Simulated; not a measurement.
**LuPb2: how the settings move a single-point run**

How sensitive is a single-point run of LuPb2 to its settings? A reference run comes first, then one run with altered input.

Computed with an electronic-structure code (reference: DFT, LDA, PAW with the program's default frozen-core files, scalar-relativistic, unless a step's input says otherwise).

3 further runs of the same task are left out: 3 that didn't finish.

**1. The system as given**

It takes space group I4/mmm (No. 139, tetragonal). The conventional cell has a = 2.731 Å, b = 2.731 Å, c = 9.667 Å, α = 90.00°, β = 90.00°, γ = 90.00°. Lu (site symmetry 4/mmm) is surrounded by 8 Pb at 2.52 Å and 4 Lu at 2.73 Å. Around Pb (site symmetry 4mm) lie 8 Pb at 2.51 to 2.73 Å and 4 Lu at 2.52 Å.

As a file:

```xyz
3
Lattice="-1.3653 1.3653 4.8334 1.3653 -1.3653 4.8334 1.3653 1.3653 -4.8334" Properties=species:S:1:pos:R:3 pbc="T T T"
Lu    0.0000    0.0000    0.0000
Pb    0.0000    0.0000    3.2191
Pb    0.0000    0.0000    6.4478
```

**2. Baseline**

input.yaml

```yaml
crystal:
  lattice:
    - [-1.3653389137, 1.3653389137, 4.8334493262]
    - [1.3653389137, -1.3653389137, 4.8334493262]
    - [1.3653389137, 1.3653389137, -4.8334493262]
  atoms:
    - { symbol: Lu, position: [0.0, 0.0, 0.0] }
    - { symbol: Pb, position: [0.333, 0.333, 0.0] }
    - { symbol: Pb, position: [0.667, 0.667, 0.0] }
kpoints:
  mp_grid: { grid: [14, 14, 14] }
  band_path:
    path:
      - [0.0, 0.0, 0.0]
      - [0.0, 0.0, 0.5]
      - [0.25, 0.25, 0.25]
      - [0.0, 0.5, 0.0]
      - [0.0, 0.0, 0.0]
      - [0.5, 0.5, -0.5]
      - [0.2699483328, 0.7300516672, -0.2699483328]
      - [-0.2699483328, 0.2699483328, 0.2699483328]
      - [0.0, 0.0, 0.0]
    npoints: 6
scf:
  occupations: { method: fermi_dirac, width: 0.05 }
hamiltonian:
  xc: lda
  pseudopotentials: { kind: paw }
output:
  forces: true
  stress: true
  eigenvalues: true
  efg: { contact_densities: true }
  populations: true
  write_density: true
  write_potential: true
  elf: true
  volumetric_format: npy
```

Launch:

```sh
$ dft run input.yaml --threads 1 --pin off --max-ram 3072MiB --backend cpu --events-out ev --progress --plain --runs-dir out
```

The main lines of its log:

```text
[...]
Basis set: ecut = 420 eV, 701 PW (Γ), FFT grids on a1−a2, a2, a1+a3
[...]
k-points: 244 of 2744
[...]
SCF iter   1: F=—  HF=-37679.363718 eV  |F-HF|=—  |Δ(HF+E_count)|=         —  Δρ=4.22e-2  dr2=1.96e0  ethr=1.77e-3  ⟨swp⟩=12.3  Hψ=56335  notcnv=0  defer=1
preconditioner: auto → Kerker (q_TF=auto, 2.909 Å⁻¹)  [metal: Δε(μ)=0.015 eV  Ē_g=18.155 eV  σ=0.050 eV  W_gap=0.07  n_scr=12 (ndim 8)  ℏωp=44.2 eV  f_vac=0.000  D(μ)=1.37/eV (n_scr^D=12)]
SCF iter   2: F=—  HF=-37679.085536 eV  |F-HF|=—  |Δ(HF+E_count)|=   2.78e-1  Δρ=2.46e-2  dr2=7.17e-1  ethr=1.77e-3  ⟨swp⟩=3.5  Hψ=16592  notcnv=0  defer=158
[...]
SCF iter   8: F=—  HF=-37678.910168 eV  |F-HF|=—  |Δ(HF+E_count)|=   4.19e-6  Δρ=3.66e-5  dr2=2.13e-7  ethr=4.90e-8  ⟨swp⟩=2.3  Hψ=14468  notcnv=0  defer=159
SCF iter   9: F=-37678.910168 eV  HF=-37678.910168 eV  |F-HF|=8.52e-9  |Δ(HF+E_count)|=   5.02e-8  Δρ=1.57e-5  dr2=4.26e-8  ethr=1.89e-10  ⟨swp⟩=25.2  Hψ=125103  notcnv=0
[...]
SCF converged after 9 iterations
Free energy (F): -37678.910168 eV
[...]
E sigma→0 (E₀):  -37678.904743 eV
[...]
Fermi energy:    33.861212 eV
[...]
  P = ⅓ Tr σ = 297.4218 GPa (2974.218 kbar)
[...]
```

Wall time 38 s (1 thread of Arm Neoverse V2, shared host); peak memory 0.55 GiB.

**3. Variant: eigensolver.kind davidson, n_extra_bands 4**

input.yaml, as its differences from that of step 2:

```diff
@@ -25,2 +25,4 @@
   occupations: { method: fermi_dirac, width: 0.05 }
+  eigensolver: { kind: davidson }
+  n_extra_bands: 4
 hamiltonian:
@@ -34,5 +36 @@
   populations: true
-  write_density: true
-  write_potential: true
-  elf: true
-  volumetric_format: npy
```

Launch:

```sh
$ dft run input.yaml --threads 1 --pin off --max-ram 3072MiB --backend cpu --events-out ev --progress --plain --runs-dir out
```

The log of the run:

```text
basis.fft_grid_basis auto: the FFT boxes are laid along the combinations [[1, 0, 1], [0, 1, 1], [0, 0, 1]] of the cell's own vectors, 2.731, 2.731 and 5.205 Å long. The dense box has 20×20×36 points. Along the cell's own vectors, as sized, it would have 36×36×36, 3.24 times as many. Of the 16 symmetry operations that the crystal satisfies within crystal.symmetry.tolerance (time reversal apart; of a slab, those that keep its plane) the dense box along the cell's own vectors carries 16, and the one as laid loses 12 of those. basis.fft_grid_basis: typed keeps the cell's own vectors: state it where this run's energies or levels are differenced outside the engine with another run's, or held beside a run that keeps those vectors.
Lu: projections on atomic orbitals take those of the free atom [Kr 4d10] 4f14 5s2 5p6 5d1 6s2, of charge +0.00 (hamiltonian.pseudopotentials.projection_atoms); the dataset's partial waves leave at most 5.1e-5 of an orbital's norm unspanned inside its sphere
scf.n_extra_bands = 4 over 27 filled bands (N_el = 53.0): the run solves 31 bands
Lu, Pb: output.efg is read without spin–orbit coupling, which moves field gradients at and beside such atoms by some per cent and up to a factor of two; PAW files take it under magnetization.noncollinear and magnetization.spin_orbit
Engine: dft
Pseudopotentials: kind: paw
Pseudopotential: Lu, paw, valence charge 25, recommended cutoff 420 eV (normal)
Pseudopotential: Pb, paw, valence charge 14, recommended cutoff 420 eV (normal)
Functional definition: SPW92
  exchange = slater_x
  correlation = pw_c
Crystal: 3 atoms, lattice volume = 36.041 Å³
Basis set: ecut = 420 eV, 701 PW (Γ), FFT grids on a1+a3, a2+a3, a3
Bands: 31, of which v1, the nominal top of the filled ones, is band 27 counted from 1 (26 counted from 0)
Symmetry: 16 space group operations
Space group: I4/mmm (ITA 139), of the structure as read, at distance tolerance 3.3e-5 Å
k-points: 244 of 2744
Non-local potential: Lu, projectors of the file, l = 0: 3, l = 1: 2, l = 2: 2, l = 3: 3
Non-local potential: Pb, projectors of the file, l = 0: 2, l = 1: 2, l = 2: 2, l = 3: 2
PAW form: soft (Blöchl's): semilocal exchange-correlation on the pseudo side does not see the compensation charge
PAW frozen core: Lu, regenerated for the run's functional, and the local potential with it (the file was generated under x = pbe(κ = 0.804, μ = 0.2195149727645171), c = pbe(β = 0.06672455060314922))
PAW frozen core: Pb, regenerated for the run's functional, and the local potential with it (the file was generated under x = pbe(κ = 0.804, μ = 0.2195149727645171), c = pbe(β = 0.06672455060314922))
PAW one-centre angular grid: Lu, 590 points (default); XC on 64 Gauss nodes
PAW one-centre angular grid: Pb, 590 points (default); XC on 64 Gauss nodes
Initial density: superposition of atomic densities (neutral atoms: chi_scale 0, normalization atom), corrected by the library's trained network
Initial wavefunctions: pseudopotential atomic-orbital guess
Functional: x = slater, c = lda
SCF iter   1: F=—  HF=-37679.358498 eV  |F-HF|=—  |Δ(HF+E_count)|=         —  Δρ=4.20e-2  dr2=1.94e0  ethr=1.77e-3  ⟨swp⟩=9.2  Hψ=35176  notcnv=0
preconditioner: auto → Kerker (q_TF=auto, 2.909 Å⁻¹)  [metal: Δε(μ)=0.015 eV  Ē_g=17.361 eV  σ=0.050 eV  W_gap=0.08  n_scr=12 (ndim 8)  ℏωp=44.2 eV  f_vac=0.000  D(μ)=1.37/eV (n_scr^D=12)]
SCF iter   2: F=—  HF=-37679.078079 eV  |F-HF|=—  |Δ(HF+E_count)|=   2.80e-1  Δρ=2.49e-2  dr2=7.82e-1  ethr=1.77e-3  ⟨swp⟩=3.3  Hψ=15683  notcnv=0  defer=40
SCF iter   3: F=—  HF=-37679.123764 eV  |F-HF|=—  |Δ(HF+E_count)|=   4.57e-2  Δρ=2.63e-2  dr2=2.31e-1  ethr=1.48e-3  ⟨swp⟩=4.4  Hψ=20652  notcnv=0  defer=16
iter 4 solved again at ethr=4.22e-5 eV; its pass at ethr=4.36e-4 eV (dr2=2.24e-2 eV) is discarded
SCF iter   4: F=—  HF=-37678.914247 eV  |F-HF|=—  |Δ(HF+E_count)|=   2.10e-1  Δρ=9.22e-3  dr2=2.27e-2  ethr=4.22e-5  ⟨swp⟩=2.1  Hψ=37138  notcnv=0  defer=3
SCF iter   5: F=—  HF=-37678.913834 eV  |F-HF|=—  |Δ(HF+E_count)|=   4.14e-4  Δρ=2.86e-3  dr2=1.04e-2  ethr=4.22e-5  ⟨swp⟩=4.1  Hψ=23240  notcnv=0  defer=4
SCF iter   6: F=—  HF=-37678.910426 eV  |F-HF|=—  |Δ(HF+E_count)|=   3.41e-3  Δρ=1.67e-3  dr2=2.26e-3  ethr=1.96e-5  ⟨swp⟩=3.1  Hψ=16685  notcnv=0  defer=5
SCF iter   7: F=—  HF=-37678.910189 eV  |F-HF|=—  |Δ(HF+E_count)|=   2.37e-4  Δρ=8.13e-4  dr2=3.84e-4  ethr=4.27e-6  ⟨swp⟩=3.6  Hψ=15221  notcnv=0  defer=5
SCF iter   8: F=—  HF=-37678.910163 eV  |F-HF|=—  |Δ(HF+E_count)|=   2.66e-5  Δρ=1.61e-4  dr2=2.82e-5  ethr=7.24e-7  ⟨swp⟩=3.8  Hψ=16259  notcnv=0  defer=9
SCF iter   9: F=—  HF=-37678.910168 eV  |F-HF|=—  |Δ(HF+E_count)|=   5.64e-6  Δρ=4.36e-5  dr2=4.66e-7  ethr=5.32e-8  ⟨swp⟩=4.6  Hψ=22207  notcnv=0  defer=4
SCF iter  10: F=-37678.910168 eV  HF=-37678.910168 eV  |F-HF|=3.62e-8  |Δ(HF+E_count)|=   1.35e-7  Δρ=1.03e-5  dr2=2.77e-8  ethr=8.78e-10  ⟨swp⟩=4.2  Hψ=23953  notcnv=0  defer=2
the search or the solves at the SCF's close seem to have found levels that the self-consistency loop had missed (the run counts 2). By its estimate they hold under 1e-12 electrons; where the run keeps them, the occupations were computed again with them
SCF 1 converged in 10 iterations: F = -37678.910168 eV  dr2 = 2.77e-8
  Residual-converged pass: ⟨swp⟩=4.1  Hψ=22053  notcnv=0  max |occ|·‖R‖ = 6.7e-6 eV (tolerance 6.7e-6 eV)  dr2=2.70e-8  dr2_onsite=2.10e-8  max |Δocc| = 1.6e-9
NSCF: frozen V_eff on 49 k-points
SCF converged after 10 iterations
Free energy (F): -37678.910168 eV
Harris-Foulkes:  -37678.910168 eV  (|F-HF|=3.62e-8)
Internal energy: -37678.899319 eV  (E = F + TS)
E sigma→0 (E₀):  -37678.904743 eV
Entropy (-TS):   -0.010850 eV (-3.617 meV/atom)
Fermi energy:    33.861225 eV
--- Per-component energies (eV) ---
  E_band       = 964.992060
  E_kinetic    = 1111.699821
  E_local      = -5994.531675  (includes V_loc(G=0)·N_el)
  E_nonlocal   = 1305.796331
  E_hartree    = 2739.769428
  E_xc         = -693.199616
  E_vxc        = -574.423898  (∫ρ·V_xc dr)
  E_paw        = -27359.962704  (= ΣΔE_a)
  E_vpaw       = -363.103200  (= ΣTr[D̂ρ^β])
  E_aug_tail   = 0.000107  (compensation charges beyond the density's cutoff)
  E_ewald      = -8790.634217
  E_core_change = 2.163208  (= ΣΔE_core)
  E_smearing   = -0.010850  (= −TS)
  E_closure    = -0.000000  (closes the sum)
  Σ components = -37678.910168   (vs F -37678.910168, Δ=0.00e0)
--- Forces (eV/Å), atoms counted from 1 ---
  atom   1  Lu     0.00000000     0.00000000     0.00000000
  atom   2  Pb     0.00000000     0.00000000     4.99527685
  atom   3  Pb    -0.00000000     0.00000000    -4.99527685
  max |Σ_I F_I| component: 8.88e-16 eV/Å
--- Stress (GPa, compression-positive) ---
      308.616924      -0.000000       0.000000
       -0.000000     308.616924      -0.000000
        0.000000       0.000000     275.028608
  P = ⅓ Tr σ = 297.4208 GPa (2974.208 kbar)
--- PAW observables at the nuclei: V_zz in 10²¹ V/m², potentials from the cell's mean, atoms counted from 1 ---
  atom   1  Lu V_zz =   +19.730289   η = 0.0000   by run symmetry: allowed
            electrostatic potential = -13897.492125 V   contact ρ = 6938721.084978 e/Å³
  atom   2  Pb V_zz =    -1.528442   η = 0.0000   by run symmetry: allowed
            electrostatic potential = -17508.517049 V   contact ρ = 16468990.923332 e/Å³
  atom   3  Pb V_zz =    -1.528442   η = 0.0000   by run symmetry: allowed
            electrostatic potential = -17508.517049 V   contact ρ = 16468990.923332 e/Å³
--- Band table (eV; the first three rows and the last of 244) ---
  k-point 0: bands = ["-22.4206", "5.3605", "7.3693", "7.3693", "11.5598", "12.3519", "12.8462", "13.0944", "13.1121", "13.1121", "13.8991", "14.4091", "15.1036", "15.2615", "15.2615", "25.1478", "25.6177", "28.5615", "28.6810", "28.6810", "28.7670", "28.7726", "28.8846", "28.8846", "31.2149", "33.4175", "33.4175", "34.5552", "41.3587", "42.3223", "42.3622"]
  k-point 1: bands = ["-22.4003", "5.4018", "7.2008", "7.2393", "11.6605", "12.4396", "13.0569", "13.0762", "13.1766", "13.1948", "13.8134", "14.4639", "15.0484", "15.1582", "15.2756", "24.9752", "26.1317", "28.5690", "28.6855", "28.6857", "28.7435", "28.7711", "28.8489", "28.8594", "31.5606", "33.0031", "33.5909", "34.6688", "40.2106", "41.6052", "41.6304"]
  k-point 2: bands = ["-22.3436", "5.5178", "6.8028", "6.8952", "11.9225", "12.6729", "13.0156", "13.2697", "13.3151", "13.4700", "13.5312", "14.2723", "14.9934", "15.3141", "15.6941", "24.6674", "27.3546", "28.5811", "28.6935", "28.7056", "28.7236", "28.7776", "28.7891", "28.7940", "31.8696", "32.4932", "33.6614", "34.9841", "37.7606", "40.0760", "40.6232"]
  k-point 243: bands = ["-22.4190", "5.1727", "7.3577", "7.3577", "11.5181", "11.8248", "13.1525", "13.3559", "13.3559", "13.8966", "13.9090", "14.9467", "14.9467", "15.0915", "15.4696", "20.0573", "28.4133", "28.5762", "28.6827", "28.6827", "28.7654", "28.8290", "28.8290", "31.0584", "31.9670", "33.5693", "36.5269", "36.5269", "36.6577", "36.6577", "41.4730"]
--- Löwdin populations: 3 sites ---
  site symbol       q [e]
     0     Lu     25.9153
     1     Pb     13.3569
     2     Pb     13.3569
  spilling = 0.006997 (of n_electrons = 53.000000)
```

Run time: 32 s. Hardware: 1 thread of Arm Neoverse V2, shared host; peak memory 0.49 GiB.

The changed solver and band count doesn't alter the result here (within 0.5 meV/atom).

**4. All runs together**

| run | ending | energy change | pressure (GPa) | gap (eV) | force (eV/Å) | cycles | time |
| --- | --- | --- | --- | --- | --- | --- | --- |
| reference | converged | 0 | 297.4 | 0.00 | 5.00 | 9 | 38 s |
| 1: eigensolver.kind davidson, n_extra_bands 4 | converged | 0.0 meV/atom | 297.4 | 0.00 | 5.00 | 10 | 32 s |

Times don't compare one to one where runs were asked for different outputs or read a saved state (see the inputs); cycles may leave out searches for a lower state.

Residual by cycle in the longest SCF loop of each run; runs are numbered as in the table. The quantity is the density residual dr2, in eV.

| cycle | reference | run 1 |
| --- | --- | --- |
| 1 | 1.96 | 1.94 |
| 2 | 0.717 | 0.782 |
| 3 | 0.362 | 0.231 |
| 4 | 0.0121 | 0.0227 |
| 5 | 0.00454 | 0.0104 |
| 6 | 4.8e-5 | 0.00226 |
| 7 | 2.6e-5 | 3.8e-4 |
| 8 | 2.1e-7 | 2.8e-5 |
| 9 | 4.3e-8 | 4.7e-7 |
| 10 | - | 2.8e-8 |

**Reading.** With the changed solver and band count the energy agrees within 0.5 meV/atom. The structure is not at rest: the sound run finds 297 GPa, so these are no properties of the relaxed crystal. 
